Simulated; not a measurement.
**YHSe: single points about a listed cell**

A set of self-consistent runs on YHSe under swapped elements, distortions that keep the symmetry, to map its energy surface near the listed cell.

Computed with an electronic-structure code (DFT PBEsol, scalar-relativistic, plane waves, PAW, unless a step's input says otherwise).

**1. The structure to begin with**

It takes space group P-6m2 (No. 187, hexagonal). Conventional cell: a = 3.841 Å, b = 3.841 Å, c = 3.916 Å, α = 90.00°, β = 90.00°, γ = 120.00°. Y (site symmetry -6m2) is surrounded by 3 H at 2.22 Å and 6 Se at 2.96 Å. H (site symmetry -6m2) is surrounded by 3 Y at 2.22 Å. Se (site symmetry -6m2) has 6 Y at 2.96 Å and 6 H at 2.96 Å as nearest neighbours.

As a file:

```cif
data_structure
_symmetry_space_group_name_H-M 'P 1'
_symmetry_Int_Tables_number 1
_cell_length_a 3.8409
_cell_length_b 3.8409
_cell_length_c 3.9155
_cell_angle_alpha 90.000
_cell_angle_beta 90.000
_cell_angle_gamma 120.000
_cell_volume 50.03
loop_
_atom_site_label
_atom_site_type_symbol
_atom_site_fract_x
_atom_site_fract_y
_atom_site_fract_z
_atom_site_occupancy
Y1 Y 0.00000 0.00000 0.00000 1
H1 H 0.33333 0.66667 0.00000 1
Se1 Se 0.66667 0.33333 0.50000 1
```

The structure comes from the Materials Project (structure only).

**2. Substitution of an element, cell strained: Se → O, first probe**

What differs from the listed cell: O takes all sites of Se, and lengths are scaled by 0.905 as a first guess of the size; strain xx, yy, zz, yz, xz, xy = -1.7, -1.7, -3.2, +0.0, +0.0, +0.0 %.

input.yaml reads:

```yaml
crystal:
  lattice:
    - [3.4169642888, 0.0, 0.0]
    - [-1.7084821444, 2.9591778779, 0.0]
    - [0.0, 0.0, 3.4301933313]
  atoms:
    - { symbol: "Y", position: [0.0, 0.0, 0.0] }
    - { symbol: H, position: [0.33333333, 0.66666667, 0.0] }
    - { symbol: O, position: [0.66666667, 0.33333333, 0.5] }
basis:
  ecutwfc: 420
kpoints:
  mp_grid: { grid: [6, 6, 6] }
hamiltonian:
  xc: pbesol
scf:
  occupations: { method: gaussian, width: 0.1 }
output:
  forces: true
  stress: true
  eigenvalues: true
```

The program printed:

```text
[... 34 lines left out ...]
SCF 1 converged in 6 iterations: F = -4374.858721 eV  dr2 = 6.54e-9
SCF converged after 6 iterations
Free energy (F): -4374.858721 eV
Harris-Foulkes:  -4374.858721 eV  (|F-HF|=2.73e-9)
Internal energy: -4374.858721 eV  (E = F + TS)
E sigma→0 (E₀):  -4374.858721 eV
Fermi energy:    10.261194 eV
--- Per-component energies (eV) ---
  E_band       = -91.710357
  E_kinetic    = 492.662197
  E_local      = -805.861819  (includes V_loc(G=0)·N_el)
  E_nonlocal   = 100.534393
  E_hartree    = 258.096474
  E_xc         = -255.034875
  E_vxc        = -305.341813  (∫ρ·V_xc dr)
  E_paw        = -2925.414447  (= ΣΔE_a)
  E_vpaw       = -89.896461  (= ΣTr[D̂ρ^β])
  E_aug_tail   = 0.000996  (compensation charges beyond the density's cutoff)
  E_ewald      = -1240.025701
  E_core_change = 0.184061  (= ΣΔE_core)
  E_smearing   = -0.000000  (= −TS)
  E_closure    = -0.000000  (closes the sum)
  Σ components = -4374.858721   (vs F -4374.858721, Δ=0.00e0)
--- Forces (eV/Å), atoms counted from 1 ---
  atom   1  Y      0.00000000    -0.00000000     0.00000000
  atom   2  H      0.00000000    -0.00000000     0.00000000
  atom   3  O      0.00000000    -0.00000000     0.00000000
  max |Σ_I F_I| component: 3.91e-16 eV/Å
--- Stress (GPa, compression-positive) ---
       -2.268247      -0.000000      -0.000000
       -0.000000      -2.268247       0.000000
       -0.000000       0.000000     -23.571527
  P = ⅓ Tr σ = -9.3693 GPa (-93.693 kbar)
--- Band table (eV; the first three rows and the last of 28) ---
  k-point 0: bands = ["-31.6640", "-11.4996", "-11.3437", "-11.3437", "-7.1452", "5.4224", "7.6328", "7.6328", "7.7448", "11.5136", "13.7800", "13.7800", "16.1374"]
  k-point 1: bands = ["-31.6535", "-11.7036", "-11.3325", "-11.3325", "-6.9369", "4.9182", "7.6930", "7.6930", "8.1361", "12.2046", "13.4039", "13.4039", "15.9827"]
  k-point 2: bands = ["-31.6324", "-12.0680", "-11.3101", "-11.3101", "-6.5543", "4.1321", "7.8086", "7.8086", "8.7385", "12.8824", "12.8825", "13.9919", "15.4513"]
  k-point 27: bands = ["-31.5191", "-11.9275", "-11.8299", "-11.8145", "-6.8024", "5.8827", "6.5122", "7.1495", "7.5624", "14.4049", "15.2528", "15.9199", "16.2139"]
```

It took 1.6 s on 1 thread of an Arm CPU, shared host; peak memory 0.28 GiB.

**3. Substitution of an element, cell strained: Se → O**

input.yaml: that of step 2 with these lines changed.

```diff
@@ -12,3 +12,3 @@
 kpoints:
-  mp_grid: { grid: [6, 6, 6] }
+  mp_grid: { grid: [9, 9, 8] }
 hamiltonian:
@@ -16,3 +16,3 @@
 scf:
-  occupations: { method: gaussian, width: 0.1 }
+  occupations: { method: gaussian, width: 0.02 }
 output:
```

The program printed:

```text
Warning: RAYON_NUM_THREADS=1 ignored (pool sized by the plan → 1); use --threads N
Engine: dft, aarch64-unknown-linux-gnu
Pseudopotentials: kind: paw
Pseudopotential: Y, paw, valence charge 11, recommended cutoff 420 eV (normal), Y.paw
Pseudopotential: H, paw, valence charge 1, recommended cutoff 420 eV (normal), H.paw
Pseudopotential: O, paw, valence charge 6, recommended cutoff 420 eV (normal), O.paw
Functional definition: PBEsol
  exchange = pbesol_x
  correlation = pbesol_c
Crystal: 3 atoms, lattice volume = 34.684 Å³
Basis set: ecut = 420 eV, 671 PW (Γ), exchange–correlation on 48×48×48 points (8 copies of the dense FFT grid, shifted against one another)
Bands: 13, of which v1, the nominal top of the filled ones, is band 9 counted from 1 (8 counted from 0)
Symmetry: 12 space group operations
Space group: P-6m2 (ITA 187), of the structure as read, at distance tolerance 3.3e-5 Å
k-points: 60 of 648 (time reversal used)
Non-local potential: Y, projectors of the file, l = 0: 3, l = 1: 2, l = 2: 2, l = 3: 1
Non-local potential: H, projectors of the file, l = 0: 2, l = 1: 1
Non-local potential: O, projectors of the file, l = 0: 2, l = 1: 2, l = 2: 1
PAW form: soft (Blöchl's): semilocal exchange-correlation on the pseudo side does not see the compensation charge
PAW frozen core: Y, regenerated for the run's functional, and the local potential with it (the file was generated under x = pbe(κ = 0.804, μ = 0.2195149727645171), c = pbe(β = 0.06672455060314922))
PAW frozen core: O, regenerated for the run's functional, and the local potential with it (the file was generated under x = pbe(κ = 0.804, μ = 0.2195149727645171), c = pbe(β = 0.06672455060314922))
PAW one-centre angular grid: Y, 590 points (default); XC on 64 Gauss nodes
PAW one-centre angular grid: H, 110 points (default); XC on 64 Gauss nodes
PAW one-centre angular grid: O, 110 points (default); XC on 64 Gauss nodes
Initial density: superposition of atomic densities (neutral atoms: chi_scale 0, normalization atom), corrected by the library's trained network
Initial wavefunctions: pseudopotential atomic-orbital guess
Functional: x = pbesol(κ = 0.804, μ = 0.12345679012345678), c = pbesol(β = 0.046)
SCF iter   1: F=—  HF=-4374.893885 eV  |F-HF|=—  |Δ(HF+E_count)|=         —  Δρ=2.24e-2  dr2=1.82e-1  ethr=1.77e-3  ⟨swp⟩=6.0  Hψ=4033  notcnv=0
preconditioner: auto → none  [insulator: Δε(μ)=2.335 eV  Ē_g=16.293 eV  σ=0.020 eV  W_gap=1.00  n_scr=8 (ndim 8)  ℏωp=25.2 eV  f_vac=0.000  D(μ)=0.00/eV (n_scr^D=0)  ε∞_Penn≈3.4]
SCF iter   2: F=—  HF=-4374.861858 eV  |F-HF|=—  |Δ(HF+E_count)|=   3.20e-2  Δρ=5.30e-3  dr2=1.46e-2  ethr=1.01e-3  ⟨swp⟩=2.0  Hψ=1454  notcnv=0
SCF iter   3: F=—  HF=-4374.858766 eV  |F-HF|=—  |Δ(HF+E_count)|=   3.09e-3  Δρ=1.16e-3  dr2=4.99e-4  ethr=8.10e-5  ⟨swp⟩=2.2  Hψ=1159  notcnv=0
SCF iter   4: F=—  HF=-4374.858668 eV  |F-HF|=—  |Δ(HF+E_count)|=   9.78e-5  Δρ=1.93e-4  dr2=7.46e-6  ethr=2.77e-6  ⟨swp⟩=2.1  Hψ=930  notcnv=0
SCF iter   5: F=—  HF=-4374.858658 eV  |F-HF|=—  |Δ(HF+E_count)|=   1.01e-5  Δρ=3.30e-5  dr2=1.82e-7  ethr=4.15e-8  ⟨swp⟩=2.9  Hψ=1304  notcnv=0
SCF iter   6: F=-4374.858658 eV  HF=-4374.858658 eV  |F-HF|=2.61e-9  |Δ(HF+E_count)|=   1.61e-7  Δρ=5.53e-6  dr2=6.24e-9  ethr=5.56e-10  ⟨swp⟩=5.0  Hψ=3375  notcnv=0
SCF 1 converged in 6 iterations: F = -4374.858658 eV  dr2 = 6.24e-9
SCF converged after 6 iterations
Free energy (F): -4374.858658 eV
Harris-Foulkes:  -4374.858658 eV  (|F-HF|=2.61e-9)
Internal energy: -4374.858658 eV  (E = F + TS)
E sigma→0 (E₀):  -4374.858658 eV
Fermi energy:    10.261123 eV
--- Per-component energies (eV) ---
  E_band       = -91.710931
  E_kinetic    = 492.664398
  E_local      = -805.861403  (includes V_loc(G=0)·N_el)
  E_nonlocal   = 100.532276
  E_hartree    = 258.095987
  E_xc         = -255.035458
  E_vxc        = -305.342573  (∫ρ·V_xc dr)
  E_paw        = -2925.413815  (= ΣΔE_a)
  E_vpaw       = -89.895811  (= ΣTr[D̂ρ^β])
  E_aug_tail   = 0.000996  (compensation charges beyond the density's cutoff)
  E_ewald      = -1240.025701
  E_core_change = 0.184061  (= ΣΔE_core)
  E_smearing   = -0.000000  (= −TS)
  E_closure    = 0.000000  (closes the sum)
  Σ components = -4374.858658   (vs F -4374.858658, Δ=0.00e0)
--- Forces (eV/Å), atoms counted from 1 ---
  atom   1  Y      0.00000000    -0.00000000     0.00000000
  atom   2  H      0.00000000    -0.00000000     0.00000000
  atom   3  O      0.00000000    -0.00000000     0.00000000
  max |Σ_I F_I| component: 3.55e-16 eV/Å
--- Stress (GPa, compression-positive) ---
       -2.267861      -0.000000      -0.000000
       -0.000000      -2.267861       0.000000
       -0.000000       0.000000     -23.574770
  P = ⅓ Tr σ = -9.3702 GPa (-93.702 kbar)
--- Band table (eV; the first three rows and the last of 60) ---
  k-point 0: bands = ["-31.6639", "-11.4995", "-11.3436", "-11.3436", "-7.1455", "5.4224", "7.6327", "7.6327", "7.7445", "11.5136", "13.7800", "13.7800", "16.1375"]
  k-point 1: bands = ["-31.6578", "-11.6211", "-11.3371", "-11.3371", "-7.0216", "5.1122", "7.6679", "7.6679", "7.9873", "11.9075", "13.5474", "13.5474", "16.0599"]
  k-point 2: bands = ["-31.6428", "-11.8919", "-11.3212", "-11.3212", "-6.7412", "4.5020", "7.7518", "7.7518", "8.4538", "13.0061", "13.1118", "13.1118", "15.7435"]
  k-point 59: bands = ["-31.5190", "-11.9274", "-11.8299", "-11.8144", "-6.8026", "5.8825", "6.5120", "7.1496", "7.5622", "14.4050", "15.2527", "15.9199", "16.2140"]
```

Wall time 2.8 s (1 thread of an Arm CPU, shared host); peak memory 0.31 GiB.

**4. A distortion that keeps the symmetry**

The change: strain xx, yy, zz, yz, xz, xy = +2.9, +2.9, +5.9, +0.0, +0.0, +0.0 %.

input.yaml reads:

```yaml
crystal:
  lattice:
    - [3.9529328936, 0.0, 0.0]
    - [-1.9764664468, 3.4233403053, 0.0]
    - [0.0, 0.0, 4.147193472]
  atoms:
    - { symbol: "Y", position: [0.0, 0.0, 0.0] }
    - { symbol: H, position: [0.33333333, 0.66666667, 0.0] }
    - { symbol: Se, position: [0.66666667, 0.33333333, 0.5] }
basis:
  ecutwfc: 420
kpoints:
  mp_grid: { grid: [9, 9, 8] }
hamiltonian:
  xc: pbesol
scf:
  occupations: { method: gaussian, width: 0.02 }
output:
  forces: true
  stress: true
  eigenvalues: true
```

The program printed:

```text
Warning: RAYON_NUM_THREADS=1 ignored (pool sized by the plan → 1); use --threads N
[... 4 set-up lines as earlier in the session ...]
Pseudopotential: Se, paw, valence charge 16, recommended cutoff 420 eV (normal), Se.paw
[... 3 set-up lines as earlier in the session ...]
Crystal: 3 atoms, lattice volume = 56.121 Å³
Basis set: ecut = 420 eV, 1105 PW (Γ), exchange–correlation on 54×54×60 points (8 copies of the dense FFT grid, shifted against one another)
Bands: 18, of which v1, the nominal top of the filled ones, is band 14 counted from 1 (13 counted from 0)
[... 1 set-up line as earlier in the session ...]
Space group: P-6m2 (ITA 187), of the structure as read, at distance tolerance 3.8e-5 Å
k-points: 60 of 648 (time reversal used)
[... 2 set-up lines as earlier in the session ...]
Non-local potential: Se, projectors of the file, l = 0: 2, l = 1: 2, l = 2: 3, l = 3: 1
[... 2 set-up lines as earlier in the session ...]
PAW frozen core: Se, regenerated for the run's functional, and the local potential with it (the file was generated under x = pbe(κ = 0.804, μ = 0.2195149727645171), c = pbe(β = 0.06672455060314922))
[... 2 set-up lines as earlier in the session ...]
PAW one-centre angular grid: Se, 590 points (default); XC on 64 Gauss nodes
[... 3 set-up lines as earlier in the session ...]
SCF iter   1: F=—  HF=-9239.195998 eV  |F-HF|=—  |Δ(HF+E_count)|=         —  Δρ=6.11e-3  dr2=2.44e-2  ethr=1.77e-3  ⟨swp⟩=6.0  Hψ=4851  notcnv=0
preconditioner: auto → Resta (q_TF=auto, 2.430 Å⁻¹)  ε∞=4.9  [insulator: Δε(μ)=1.561 eV  Ē_g=7.928 eV  σ=0.020 eV  W_gap=1.00  n_scr=20 (ndim 8)  ℏωp=15.7 eV  f_vac=0.000  D(μ)=0.00/eV (n_scr^D=0)  ε∞_Penn≈4.9]
SCF iter   2: F=—  HF=-9239.190152 eV  |F-HF|=—  |Δ(HF+E_count)|=   5.85e-3  Δρ=2.76e-3  dr2=4.34e-3  ethr=8.72e-5  ⟨swp⟩=2.3  Hψ=1915  notcnv=0
SCF iter   3: F=—  HF=-9239.189420 eV  |F-HF|=—  |Δ(HF+E_count)|=   7.32e-4  Δρ=6.74e-4  dr2=2.88e-4  ethr=1.55e-5  ⟨swp⟩=2.0  Hψ=1556  notcnv=0
SCF iter   4: F=—  HF=-9239.189404 eV  |F-HF|=—  |Δ(HF+E_count)|=   1.62e-5  Δρ=2.52e-4  dr2=3.77e-5  ethr=1.03e-6  ⟨swp⟩=2.3  Hψ=1780  notcnv=0
SCF iter   5: F=—  HF=-9239.189408 eV  |F-HF|=—  |Δ(HF+E_count)|=   4.50e-6  Δρ=4.56e-5  dr2=1.26e-6  ethr=1.34e-7  ⟨swp⟩=2.0  Hψ=1453  notcnv=0
SCF iter   6: F=—  HF=-9239.189409 eV  |F-HF|=—  |Δ(HF+E_count)|=   3.21e-7  Δρ=1.09e-5  dr2=1.01e-7  ethr=4.50e-9  ⟨swp⟩=2.2  Hψ=1672  notcnv=0
SCF iter   7: F=-9239.189409 eV  HF=-9239.189409 eV  |F-HF|=1.55e-9  |Δ(HF+E_count)|=   6.86e-9  Δρ=2.51e-6  dr2=3.86e-9  ethr=3.57e-10  ⟨swp⟩=4.0  Hψ=3298  notcnv=0
SCF 1 converged in 7 iterations: F = -9239.189409 eV  dr2 = 3.86e-9
SCF converged after 7 iterations
Free energy (F): -9239.189409 eV
Harris-Foulkes:  -9239.189409 eV  (|F-HF|=1.55e-9)
Internal energy: -9239.189409 eV  (E = F + TS)
E sigma→0 (E₀):  -9239.189409 eV
Fermi energy:    9.483837 eV
--- Per-component energies (eV) ---
  E_band       = -487.717538
  E_kinetic    = 433.731348
  E_local      = -3047.972029  (includes V_loc(G=0)·N_el)
  E_nonlocal   = -540.969715
  E_hartree    = 1406.148377
  E_xc         = -283.966304
  E_vxc        = -307.944337  (∫ρ·V_xc dr)
  E_paw        = -4641.369453  (= ΣΔE_a)
  E_vpaw       = 163.141938  (= ΣTr[D̂ρ^β])
  E_aug_tail   = -0.001795  (compensation charges beyond the density's cutoff)
  E_ewald      = -2565.947062
  E_core_change = 1.157223  (= ΣΔE_core)
  E_smearing   = -0.000000  (= −TS)
  E_closure    = 0.000000  (closes the sum)
  Σ components = -9239.189409   (vs F -9239.189409, Δ=0.00e0)
--- Forces (eV/Å), atoms counted from 1 ---
  atom   1  Y      0.00000000     0.00000000     0.00000000
  atom   2  H      0.00000000     0.00000000     0.00000000
  atom   3  Se    -0.00000000     0.00000000     0.00000000
  max |Σ_I F_I| component: 1.28e-16 eV/Å
--- Stress (GPa, compression-positive) ---
       -8.900867       0.000000       0.000000
        0.000000      -8.900867       0.000000
        0.000000       0.000000     -12.546505
  P = ⅓ Tr σ = -10.1161 GPa (-101.161 kbar)
--- Band table (eV; the first three rows and the last of 60) ---
  k-point 0: bands = ["-38.1404", "-38.1342", "-38.1342", "-38.1048", "-38.1048", "-33.6797", "-13.6533", "-13.5680", "-13.5680", "-3.9089", "5.2049", "7.0414", "7.5613", "7.5613", "10.3220", "12.1294", "12.1294", "12.4301"]
  k-point 1: bands = ["-38.1404", "-38.1342", "-38.1342", "-38.1048", "-38.1048", "-33.6792", "-13.6689", "-13.5669", "-13.5669", "-3.8353", "4.7057", "7.4446", "7.6090", "7.6090", "10.5363", "11.5490", "11.5490", "12.8413"]
  k-point 2: bands = ["-38.1403", "-38.1342", "-38.1342", "-38.1048", "-38.1048", "-33.6780", "-13.7064", "-13.5643", "-13.5643", "-3.6486", "3.8638", "7.7282", "7.7282", "8.0557", "10.9723", "10.9723", "11.1649", "12.8590"]
  k-point 59: bands = ["-38.1400", "-38.1344", "-38.1343", "-38.1046", "-38.1045", "-33.6609", "-13.7045", "-13.6979", "-13.6915", "-3.1147", "5.3918", "5.5277", "5.8292", "6.4468", "12.4246", "12.5478", "13.1432", "13.8005"]
```

Run time: 6.1 s. Hardware: 1 thread of an Arm CPU, shared host; peak memory 0.36 GiB.

**5. A change within the space group**

What differs from the listed cell: strain xx, yy, zz, yz, xz, xy = -2.4, -2.4, -3.9, +0.0, +0.0, +0.0 %.

input.yaml: that of step 4 with these lines changed.

```diff
@@ -2,5 +2,5 @@
   lattice:
-    - [3.9529328936, 0.0, 0.0]
-    - [-1.9764664468, 3.4233403053, 0.0]
-    - [0.0, 0.0, 4.147193472]
+    - [3.7505542215, 0.0, 0.0]
+    - [-1.8752771107, 3.2480752341, 0.0]
+    - [0.0, 0.0, 3.7646834355]
   atoms:
```

The program printed:

```text
Warning: RAYON_NUM_THREADS=1 ignored (pool sized by the plan → 1); use --threads N
[... 8 set-up lines as earlier in the session ...]
Crystal: 3 atoms, lattice volume = 45.862 Å³
Basis set: ecut = 420 eV, 889 PW (Γ), exchange–correlation on 54×54×54 points (8 copies of the dense FFT grid, shifted against one another)
Bands: 18, of which v1, the nominal top of the filled ones, is band 14 counted from 1 (13 counted from 0)
[... 1 set-up line as earlier in the session ...]
Space group: P-6m2 (ITA 187), of the structure as read, at distance tolerance 3.6e-5 Å
k-points: 60 of 648 (time reversal used)
[... 12 set-up lines as earlier in the session ...]
SCF iter   1: F=—  HF=-9239.473262 eV  |F-HF|=—  |Δ(HF+E_count)|=         —  Δρ=7.54e-3  dr2=2.81e-2  ethr=1.77e-3  ⟨swp⟩=6.0  Hψ=4965  notcnv=0
preconditioner: auto → none  [insulator: Δε(μ)=1.135 eV  Ē_g=9.042 eV  σ=0.020 eV  W_gap=1.00  n_scr=8 (ndim 8)  ℏωp=17.3 eV  f_vac=0.000  D(μ)=0.00/eV (n_scr^D=0)  ε∞_Penn≈4.7]
SCF iter   2: F=—  HF=-9239.465947 eV  |F-HF|=—  |Δ(HF+E_count)|=   7.32e-3  Δρ=2.47e-3  dr2=1.85e-3  ethr=1.00e-4  ⟨swp⟩=2.1  Hψ=2035  notcnv=0
SCF iter   3: F=—  HF=-9239.465727 eV  |F-HF|=—  |Δ(HF+E_count)|=   2.20e-4  Δρ=1.14e-3  dr2=2.92e-4  ethr=6.60e-6  ⟨swp⟩=2.6  Hψ=2123  notcnv=0
SCF iter   4: F=—  HF=-9239.465807 eV  |F-HF|=—  |Δ(HF+E_count)|=   8.04e-5  Δρ=5.50e-4  dr2=6.84e-5  ethr=1.04e-6  ⟨swp⟩=2.1  Hψ=1432  notcnv=0
SCF iter   5: F=—  HF=-9239.465827 eV  |F-HF|=—  |Δ(HF+E_count)|=   1.96e-5  Δρ=1.28e-4  dr2=3.35e-6  ethr=2.44e-7  ⟨swp⟩=2.0  Hψ=1286  notcnv=0
SCF iter   6: F=-9239.465829 eV  HF=-9239.465829 eV  |F-HF|=3.43e-8  |Δ(HF+E_count)|=   1.67e-6  Δρ=1.56e-5  dr2=4.57e-8  ethr=3.57e-10  ⟨swp⟩=3.2  Hψ=4355  notcnv=0
SCF 1 converged in 6 iterations: F = -9239.465829 eV  dr2 = 4.57e-8
SCF converged after 6 iterations
Free energy (F): -9239.465829 eV
Harris-Foulkes:  -9239.465829 eV  (|F-HF|=3.43e-8)
Internal energy: -9239.465829 eV  (E = F + TS)
E sigma→0 (E₀):  -9239.465829 eV
Fermi energy:    12.250379 eV
--- Per-component energies (eV) ---
  E_band       = -411.288161
  E_kinetic    = 443.388581
  E_local      = -2782.553820  (includes V_loc(G=0)·N_el)
  E_nonlocal   = -540.965475
  E_hartree    = 1309.163386
  E_xc         = -288.042416
  E_vxc        = -313.347925  (∫ρ·V_xc dr)
  E_paw        = -4641.136240  (= ΣΔE_a)
  E_vpaw       = 163.865408  (= ΣTr[D̂ρ^β])
  E_aug_tail   = -0.001901  (compensation charges beyond the density's cutoff)
  E_ewald      = -2740.475166
  E_core_change = 1.157223  (= ΣΔE_core)
  E_smearing   = -0.000000  (= −TS)
  E_closure    = -0.000000  (closes the sum)
  Σ components = -9239.465829   (vs F -9239.465829, Δ=0.00e0)
--- Forces (eV/Å), atoms counted from 1 ---
  atom   1  Y      0.00000000    -0.00000000     0.00000000
  atom   2  H      0.00000000    -0.00000000     0.00000000
  atom   3  Se     0.00000000    -0.00000000     0.00000000
  max |Σ_I F_I| component: 7.69e-17 eV/Å
--- Stress (GPa, compression-positive) ---
        3.960543       0.000000      -0.000000
        0.000000       3.960543       0.000000
       -0.000000       0.000000       5.760610
  P = ⅓ Tr σ = 4.5606 GPa (45.606 kbar)
--- Band table (eV; the first three rows and the last of 60) ---
  k-point 0: bands = ["-35.5858", "-35.5850", "-35.5850", "-35.5638", "-35.5638", "-30.1102", "-10.1626", "-10.0509", "-10.0509", "-2.0037", "7.9422", "9.7979", "9.7979", "9.9678", "12.8691", "15.6893", "15.6893", "15.8390"]
  k-point 1: bands = ["-35.5856", "-35.5850", "-35.5850", "-35.5638", "-35.5638", "-30.1080", "-10.2155", "-10.0471", "-10.0471", "-1.8613", "7.3170", "9.8665", "9.8665", "10.3939", "13.1591", "14.6857", "14.6857", "16.5883"]
  k-point 2: bands = ["-35.5853", "-35.5851", "-35.5851", "-35.5638", "-35.5638", "-30.1026", "-10.3392", "-10.0381", "-10.0381", "-1.4959", "6.2181", "10.0373", "10.0373", "11.0199", "13.8576", "13.8576", "14.0300", "16.4012"]
  k-point 59: bands = ["-35.5859", "-35.5854", "-35.5845", "-35.5633", "-35.5632", "-30.0591", "-10.3322", "-10.3004", "-10.2889", "-0.8637", "7.1672", "7.7230", "8.4499", "9.0102", "15.7878", "16.3106", "17.3246", "17.8876"]
```

It took 5.2 s on 1 thread of an Arm CPU, shared host; peak memory 0.35 GiB.

**6. Summary of results**

```
step                                               case  energy (meV/atom)  pressure (GPa)  largest force (eV/Å)  gap on the mesh (eV)
   3  substitution of an element, cell strained: Se → O                n/a            -9.4                  0.00                  2.50
   4               a distortion that keeps the symmetry               +0.0           -10.1                  0.00                  1.68
   5                    a change within the space group              -92.1             4.6                  0.00                  1.24
```

Energies are counted from step 4, with the smearing taken to zero. Other atoms or functionals have another zero of energy (n/a). 

Among the distorted cells of the listed formula and level the gap runs from 1.24 eV to 1.68 eV.

The gaps are Kohn-Sham values of a semilocal functional, not quasiparticle or optical gaps. Such gaps usually fall short of the measured ones.
